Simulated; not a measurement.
**ZrNH₃+ (quartet): SPW92, PBE, r2SCAN, B97M-V, PBE0, B3LYP over vertical gaps between states and displaced geometries, def2-SVP**

Aim: run ZrNH₃+ (quartet) with these functionals over vertical gaps between states and displaced geometries, and hold them against the top wave-function level at the same points.

The runs use an electronic-structure code, Gaussian basis; def2-SVP, all electrons in the functionals.

To be run: SPW92, PBE, r2SCAN, B97M-V, PBE0, B3LYP, at charge 1, quartet; charge 1, doublet; charge 1, sextet; displaced geometry v1; displaced geometry v2 (not every functional at every point).

13 further runs of the same task are left out: 6 that didn't finish, 7 set aside as unsound or not needed. Runs told in other sessions of the task aren't counted.

**1. What is computed**

The geometry is a PBE0/def2-TZVP stationary point (not a proven minimum). No spin-orbit coupling is included. Elements past krypton take def2 core potentials.

5 atoms, charge 1, spin multiplicity 4.

Atoms are counted from 1 here; the program's logs count them from 0.

Bond lengths: Zr1–N2 2.292 Å, N2–H3 1.021 Å, N2–H4 1.021 Å, N2–H5 1.021 Å. Angles: Zr1–N2–H3 112.7°, Zr1–N2–H4 112.7°, Zr1–N2–H5 112.7°, H3–N2–H4 106.0°, H3–N2–H5 106.0°, H4–N2–H5 106.0°.

No dispersion term is added; B97M-V holds VV10 nonlocal correlation. B3LYP takes the VWN-RPA correlation.

The geometry shown and the zero of energy belong to the point charge 1, quartet. The yardstick, UCCSD(T), and other wave-function levels (R restricted, U unrestricted, valence and pair active spaces) come from earlier runs.

**2. SPW92, charge 1, quartet**

Input file in.yaml:

```yaml
crystal:
  periodic: [false, false, false]
  atoms:
    - {symbol: Zr, position_ang: [-0.371597, 0.002609, 0.002009]}
    - {symbol: N, position_ang: [1.920403, -0.013484, -0.010381]}
    - {symbol: H, position_ang: [2.308382, -0.957879, -0.008130]}
    - {symbol: H, position_ang: [2.322699, 0.458324, 0.800772]}
    - {symbol: H, position_ang: [2.313830, 0.450791, -0.830185]}
basis:
  gaussian: {orbitals: def2-SVP}
total_charge: 1
magnetization: {spin_polarized: true, initial_magnetization: 3}
hamiltonian: {xc: {name: SPW92}}
```

Started as:

```sh
$ dft run in.yaml --threads 1 --pin off --events-out ev --progress --plain --max-ram 2393MiB
```

Standard output (excerpt; [...] marks lines left out):

```text
Functional definition: SPW92
  name "SPW92"
  cite "Dirac, Proc. Camb. Phil. Soc. 26, 376 (1930) doi:10.1017/S0305004100016108"
  cite "Slater, Phys. Rev. 81, 385 (1951) doi:10.1103/PhysRev.81.385"
  cite "Perdew & Wang, Phys. Rev. B 45, 13244 (1992) doi:10.1103/PhysRevB.45.13244"
[...]
624 factors; their error is unknown
[...]
mean field -2792.75326714 eV, -102.6317895713 hartree, gradient 6.2e-6 eV, S^2 3.751513; 12 other end points of the search recorded, 0 dependent functions left out
reference -2792.75331253 eV, -102.6317912392 hartree; 12, 9 occupied and 48, 51 virtual orbitals, 624 factors
Total energy: -2792.75331253 eV, -102.6317912392 hartree
```

Run time: 10 s. Hardware: 1 thread of Arm Neoverse V2, shared host.

From the report: ⟨S²⟩ of the determinant 3.752 (pure quartet: 3.75).

**3. SPW92, charge 1, sextet**

in.yaml, as its differences from that of step 2:

```diff
@@ -11,3 +11,3 @@
 total_charge: 1
-magnetization: {spin_polarized: true, initial_magnetization: 3}
+magnetization: {spin_polarized: true, initial_magnetization: 5}
 hamiltonian: {xc: {name: SPW92}}
```

Same command.

Standard output (excerpt; [...] marks lines left out):

```text
Functional definition: SPW92
  name "SPW92"
  cite "Dirac, Proc. Camb. Phil. Soc. 26, 376 (1930) doi:10.1017/S0305004100016108"
  cite "Slater, Phys. Rev. 81, 385 (1951) doi:10.1103/PhysRev.81.385"
  cite "Perdew & Wang, Phys. Rev. B 45, 13244 (1992) doi:10.1103/PhysRevB.45.13244"
[...]
624 factors; their error is unknown
[...]
mean field -2784.79023576 eV, -102.3391535654 hartree, gradient 9.9e-8 eV, S^2 8.751524; 12 other end points of the search recorded, 0 dependent functions left out
reference -2784.79028691 eV, -102.3391554453 hartree; 13, 8 occupied and 47, 52 virtual orbitals, 624 factors
Total energy: -2784.79028691 eV, -102.3391554453 hartree
```

It took 20 s on 1 thread of Arm Neoverse V2, shared host.

From the report: ⟨S²⟩ of the determinant 8.752 (pure sextet: 8.75).

From charge 1, quartet: +768.3 kJ/mol.

**4. SPW92, displaced geometry v2**

Input file in.yaml:

```yaml
crystal:
  periodic: [false, false, false]
  atoms:
    - {symbol: Zr, position_ang: [-0.348387, 0.003405, 0.001032]}
    - {symbol: N, position_ang: [1.778738, -0.004314, 0.000236]}
    - {symbol: H, position_ang: [2.243338, -0.981133, -0.005693]}
    - {symbol: H, position_ang: [2.340763, 0.379800, 0.821423]}
    - {symbol: H, position_ang: [2.228836, 0.353134, -0.912418]}
basis:
  gaussian: {orbitals: def2-SVP}
total_charge: 1
magnetization: {spin_polarized: true, initial_magnetization: 3}
hamiltonian: {xc: {name: SPW92}}
```

Same command.

Standard output (excerpt; [...] marks lines left out):

```text
Functional definition: SPW92
  name "SPW92"
  cite "Dirac, Proc. Camb. Phil. Soc. 26, 376 (1930) doi:10.1017/S0305004100016108"
  cite "Slater, Phys. Rev. 81, 385 (1951) doi:10.1103/PhysRev.81.385"
  cite "Perdew & Wang, Phys. Rev. B 45, 13244 (1992) doi:10.1103/PhysRevB.45.13244"
[...]
624 factors; their error is unknown
[...]
mean field -2792.58517319 eV, -102.6256122323 hartree, gradient 8.7e-6 eV, S^2 3.751341; 10 other end points of the search recorded, 0 dependent functions left out
reference -2792.58521944 eV, -102.6256139322 hartree; 12, 9 occupied and 48, 51 virtual orbitals, 624 factors
Total energy: -2792.58521944 eV, -102.6256139322 hartree
```

Wall time 6 s (1 thread of Arm Neoverse V2, shared host).

From the report: ⟨S²⟩ of the determinant 3.751 (pure quartet: 3.75).

From charge 1, quartet: +16.2 kJ/mol.

**5. PBE, charge 1, quartet**

Input file in.yaml:

```yaml
crystal:
  periodic: [false, false, false]
  atoms:
    - {symbol: Zr, position_ang: [-0.371597, 0.002609, 0.002009]}
    - {symbol: N, position_ang: [1.920403, -0.013484, -0.010381]}
    - {symbol: H, position_ang: [2.308382, -0.957879, -0.008130]}
    - {symbol: H, position_ang: [2.322699, 0.458324, 0.800772]}
    - {symbol: H, position_ang: [2.313830, 0.450791, -0.830185]}
basis:
  gaussian: {orbitals: def2-SVP}
total_charge: 1
magnetization: {spin_polarized: true, initial_magnetization: 3}
hamiltonian: {xc: {name: PBE}}
output: {orbitals: {seedname: orbitals}}
```

The command is unchanged.

Standard output (excerpt; [...] marks lines left out):

```text
Functional definition: PBE
  name "PBE"
  cite "Perdew, Burke & Ernzerhof, Phys. Rev. Lett. 77, 3865 (1996) doi:10.1103/PhysRevLett.77.3865"
  parent pbe
[...]
624 factors; their error is unknown
[...]
mean field -2807.59076411 eV, -103.1770575276 hartree, gradient 3.0e-6 eV, S^2 3.751730; 11 other end points of the search recorded, 0 dependent functions left out
reference -2807.59082017 eV, -103.1770595878 hartree; 12, 9 occupied and 48, 51 virtual orbitals, 624 factors
Total energy: -2807.59082017 eV, -103.1770595878 hartree
```

Wall time 26 s (1 thread of Arm Neoverse V2, shared host).

From the report: ⟨S²⟩ of the determinant 3.752 (pure quartet: 3.75).

**6. PBE, charge 1, doublet**

in.yaml, as its differences from that of step 5:

```diff
@@ -11,3 +11,3 @@
 total_charge: 1
-magnetization: {spin_polarized: true, initial_magnetization: 3}
+magnetization: {spin_polarized: true, initial_magnetization: 1}
 hamiltonian: {xc: {name: PBE}}
```

Launched as before.

Standard output (excerpt; [...] marks lines left out):

```text
Functional definition: PBE
  name "PBE"
  cite "Perdew, Burke & Ernzerhof, Phys. Rev. Lett. 77, 3865 (1996) doi:10.1103/PhysRevLett.77.3865"
  parent pbe
[...]
624 factors; their error is unknown
[...]
mean field -2807.27451025 eV, -103.1654354126 hartree, gradient 3.5e-6 eV, S^2 1.666789; 9 other end points of the search recorded, 0 dependent functions left out
reference -2807.27455924 eV, -103.1654372132 hartree; 11, 10 occupied and 49, 50 virtual orbitals, 624 factors
Total energy: -2807.27455924 eV, -103.1654372132 hartree
```

Wall time 33 s (1 thread of Arm Neoverse V2, shared host).

From the report: ⟨S²⟩ of the determinant 1.667 (pure doublet: 0.75). The determinant of PBE (⟨S²⟩ 1.67) is far from a pure spin state, so its energy mixes those of several spin states; that is harmless only where they are near-degenerate.

From charge 1, quartet: +30.5 kJ/mol.

**7. PBE, charge 1, sextet**

in.yaml, as its differences from that of step 6:

```diff
@@ -11,3 +11,3 @@
 total_charge: 1
-magnetization: {spin_polarized: true, initial_magnetization: 1}
+magnetization: {spin_polarized: true, initial_magnetization: 5}
 hamiltonian: {xc: {name: PBE}}
```

Launched as before.

Standard output (excerpt; [...] marks lines left out):

```text
Functional definition: PBE
  name "PBE"
  cite "Perdew, Burke & Ernzerhof, Phys. Rev. Lett. 77, 3865 (1996) doi:10.1103/PhysRevLett.77.3865"
  parent pbe
[...]
624 factors; their error is unknown
[...]
mean field -2799.80665870 eV, -102.8909969300 hartree, gradient 7.0e-6 eV, S^2 8.751935; 10 other end points of the search recorded, 0 dependent functions left out
reference -2799.80672438 eV, -102.8909993437 hartree; 13, 8 occupied and 47, 52 virtual orbitals, 624 factors
Total energy: -2799.80672438 eV, -102.8909993437 hartree
```

Wall time 30 s (1 thread of Arm Neoverse V2, shared host).

From the report: ⟨S²⟩ of the determinant 8.752 (pure sextet: 8.75).

From charge 1, quartet: +751.1 kJ/mol.

**8. PBE, displaced geometry v1**

Input file in.yaml:

```yaml
crystal:
  periodic: [false, false, false]
  atoms:
    - {symbol: Zr, position_ang: [-0.370497, 0.004511, 0.004878]}
    - {symbol: N, position_ang: [1.920670, -0.027725, -0.018665]}
    - {symbol: H, position_ang: [2.356613, -0.912810, -0.059027]}
    - {symbol: H, position_ang: [2.268153, 0.440579, 0.779677]}
    - {symbol: H, position_ang: [2.216899, 0.449226, -0.902769]}
basis:
  gaussian: {orbitals: def2-SVP}
total_charge: 1
magnetization: {spin_polarized: true, initial_magnetization: 3}
hamiltonian: {xc: {name: PBE}}
output: {orbitals: {seedname: orbitals}}
```

Same command.

Standard output (excerpt; [...] marks lines left out):

```text
Functional definition: PBE
  name "PBE"
  cite "Perdew, Burke & Ernzerhof, Phys. Rev. Lett. 77, 3865 (1996) doi:10.1103/PhysRevLett.77.3865"
  parent pbe
[...]
624 factors; their error is unknown
[...]
mean field -2807.46854266 eV, -103.1725659723 hartree, gradient 7.7e-6 eV, S^2 3.751769; 10 other end points of the search recorded, 0 dependent functions left out
reference -2807.46859907 eV, -103.1725680453 hartree; 12, 9 occupied and 48, 51 virtual orbitals, 624 factors
Total energy: -2807.46859907 eV, -103.1725680453 hartree
```

Run time: 17 s. Hardware: 1 thread of Arm Neoverse V2, shared host.

From the report: ⟨S²⟩ of the determinant 3.752 (pure quartet: 3.75).

From charge 1, quartet: +11.8 kJ/mol.

**9. PBE, displaced geometry v2**

Input file in.yaml:

```yaml
crystal:
  periodic: [false, false, false]
  atoms:
    - {symbol: Zr, position_ang: [-0.348387, 0.003405, 0.001032]}
    - {symbol: N, position_ang: [1.778738, -0.004314, 0.000236]}
    - {symbol: H, position_ang: [2.243338, -0.981133, -0.005693]}
    - {symbol: H, position_ang: [2.340763, 0.379800, 0.821423]}
    - {symbol: H, position_ang: [2.228836, 0.353134, -0.912418]}
basis:
  gaussian: {orbitals: def2-SVP}
total_charge: 1
magnetization: {spin_polarized: true, initial_magnetization: 3}
hamiltonian: {xc: {name: PBE}}
output: {orbitals: {seedname: orbitals}}
```

Launched as before.

Standard output (excerpt; [...] marks lines left out):

```text
Functional definition: PBE
  name "PBE"
  cite "Perdew, Burke & Ernzerhof, Phys. Rev. Lett. 77, 3865 (1996) doi:10.1103/PhysRevLett.77.3865"
  parent pbe
[...]
624 factors; their error is unknown
[...]
mean field -2807.32701547 eV, -103.1673649439 hartree, gradient 5.0e-6 eV, S^2 3.751573; 10 other end points of the search recorded, 0 dependent functions left out
reference -2807.32707339 eV, -103.1673670725 hartree; 12, 9 occupied and 48, 51 virtual orbitals, 624 factors
Total energy: -2807.32707339 eV, -103.1673670725 hartree
```

It took 12 s on 1 thread of Arm Neoverse V2, shared host.

From the report: ⟨S²⟩ of the determinant 3.752 (pure quartet: 3.75).

From charge 1, quartet: +25.4 kJ/mol.

**10. r2SCAN, charge 1, quartet**

Input file in.yaml:

```yaml
crystal:
  periodic: [false, false, false]
  atoms:
    - {symbol: Zr, position_ang: [-0.371597, 0.002609, 0.002009]}
    - {symbol: N, position_ang: [1.920403, -0.013484, -0.010381]}
    - {symbol: H, position_ang: [2.308382, -0.957879, -0.008130]}
    - {symbol: H, position_ang: [2.322699, 0.458324, 0.800772]}
    - {symbol: H, position_ang: [2.313830, 0.450791, -0.830185]}
basis:
  gaussian: {orbitals: def2-SVP}
total_charge: 1
magnetization: {spin_polarized: true, initial_magnetization: 3}
hamiltonian: {xc: {name: r2SCAN}}
```

The command is unchanged.

Standard output (excerpt; [...] marks lines left out):

```text
Functional definition: r2SCAN
  name "r2SCAN"
  cite "Furness, Kaplan, Ning, Perdew & Sun, J. Phys. Chem. Lett. 11, 8208 (2020) doi:10.1021/acs.jpclett.0c02405"
  cite "Furness, Kaplan, Ning, Perdew & Sun, J. Phys. Chem. Lett. 11, 9248 (2020) doi:10.1021/acs.jpclett.0c03077"
  parent r2scan
[...]
624 factors; their error is unknown
[...]
mean field -2809.19621632 eV, -103.2360568082 hartree, gradient 6.1e-6 eV, S^2 3.753349; 16 other end points of the search recorded, 0 dependent functions left out
reference -2809.19623986 eV, -103.2360576734 hartree; 12, 9 occupied and 48, 51 virtual orbitals, 624 factors
Total energy: -2809.19623986 eV, -103.2360576734 hartree
```

Wall time 58 s (1 thread of Arm Neoverse V2, shared host).

From the report: ⟨S²⟩ of the determinant 3.753 (pure quartet: 3.75).

**11. r2SCAN, charge 1, doublet**

in.yaml, as its differences from that of step 10:

```diff
@@ -11,3 +11,3 @@
 total_charge: 1
-magnetization: {spin_polarized: true, initial_magnetization: 3}
+magnetization: {spin_polarized: true, initial_magnetization: 1}
 hamiltonian: {xc: {name: r2SCAN}}
```

The command is unchanged.

Standard output (excerpt; [...] marks lines left out):

```text
Functional definition: r2SCAN
  name "r2SCAN"
  cite "Furness, Kaplan, Ning, Perdew & Sun, J. Phys. Chem. Lett. 11, 8208 (2020) doi:10.1021/acs.jpclett.0c02405"
  cite "Furness, Kaplan, Ning, Perdew & Sun, J. Phys. Chem. Lett. 11, 9248 (2020) doi:10.1021/acs.jpclett.0c03077"
  parent r2scan
[...]
624 factors; their error is unknown
[...]
mean field -2808.78579909 eV, -103.2209742531 hartree, gradient 1.5e-6 eV, S^2 1.703280; 20 other end points of the search recorded, 0 dependent functions left out
reference -2808.78582484 eV, -103.2209751995 hartree; 11, 10 occupied and 49, 50 virtual orbitals, 624 factors
Total energy: -2808.78582484 eV, -103.2209751995 hartree
```

Run time: 2.4 min. Hardware: 1 thread of Arm Neoverse V2, shared host.

From the report: ⟨S²⟩ of the determinant 1.703 (pure doublet: 0.75). The determinant of r2SCAN (⟨S²⟩ 1.70) is far from a pure spin state, so its energy mixes those of several spin states; that is harmless only where they are near-degenerate.

From charge 1, quartet: +39.6 kJ/mol.

**12. r2SCAN, charge 1, sextet**

in.yaml, as its differences from that of step 11:

```diff
@@ -11,3 +11,4 @@
 total_charge: 1
-magnetization: {spin_polarized: true, initial_magnetization: 1}
+magnetization: {spin_polarized: true, initial_magnetization: 5}
 hamiltonian: {xc: {name: r2SCAN}}
+output: {forces: true}
```

Launched as before.

Standard output:

```text
Functional definition: r2SCAN
  name "r2SCAN"
  cite "Furness, Kaplan, Ning, Perdew & Sun, J. Phys. Chem. Lett. 11, 8208 (2020) doi:10.1021/acs.jpclett.0c02405"
  cite "Furness, Kaplan, Ning, Perdew & Sun, J. Phys. Chem. Lett. 11, 9248 (2020) doi:10.1021/acs.jpclett.0c03077"
  parent r2scan
  parameter k0 = 0.174
  parameter k1 = 0.065
  parameter a1 = 4.9479
  exchange = r2scan_x(k0 = k0, k1 = k1, a1 = a1)
  correlation = r2scan_c
624 factors; their error is unknown
mean field evaluation 1: about -2793.6015 eV, gradient 3.9e1 eV
mean field evaluation 2: about -2785.5307 eV, gradient 5.1e1 eV
mean field evaluation 4: about -2801.4641 eV, gradient 2.7e0 eV
mean field evaluation 8: about -2801.4841 eV, gradient 1.4e-1 eV
mean field evaluation 16: about -2801.4843 eV, gradient 6.4e-4 eV
mean field evaluation 32: about -2801.4846 eV, gradient 6.1e-2 eV
mean field evaluation 64: about -2799.6911 eV, gradient 2.8e0 eV
mean field evaluation 96: about -2801.4678 eV, gradient 8.0e-1 eV
mean field evaluation 128: about -2800.9563 eV, gradient 1.0e0 eV
mean field evaluation 160: about -2801.4868 eV, gradient 7.4e-1 eV
mean field evaluation 192: about -2801.4224 eV, gradient 3.0e0 eV
mean field -2801.48429039 eV, -102.9526487576 hartree, gradient 1.7e-9 eV, S^2 8.754298; 13 other end points of the search recorded, 0 dependent functions left out
the calculation of the forces begins
reference -2801.48432172 eV, -102.9526499088 hartree; 13, 8 occupied and 47, 52 virtual orbitals, 624 factors
WARN: the results are in doubt because the forces break the atoms' symmetry
Total energy: -2801.48432172 eV, -102.9526499088 hartree
Atom 0 at    -0.371597     0.002609     0.002009 Å, force    -2.606920     0.015541     0.029229 eV/Å
Atom 1 at     1.920403    -0.013484    -0.010381 Å, force     4.985996    -0.016047    -0.130961 eV/Å
Atom 2 at     2.308382    -0.957879    -0.008130 Å, force    -0.806162    -1.880236     0.038539 eV/Å
Atom 3 at     2.322699     0.458324     0.800772 Å, force    -0.777356     0.951458     1.658575 eV/Å
Atom 4 at     2.313830     0.450791    -0.830185 Å, force    -0.795558     0.929284    -1.595381 eV/Å
Dipole moment:     1.515992    -0.009612    -0.013923 e Å
In doubt: the forces break the atoms' symmetry
```

Wall time 93 s (1 thread of Arm Neoverse V2, shared host).

From the report: ⟨S²⟩ of the determinant 8.754 (pure sextet: 8.75). The program marks this result as in doubt; its last lines say why.

From charge 1, quartet: +744.1 kJ/mol.

(Continued in part 2 of 3.)
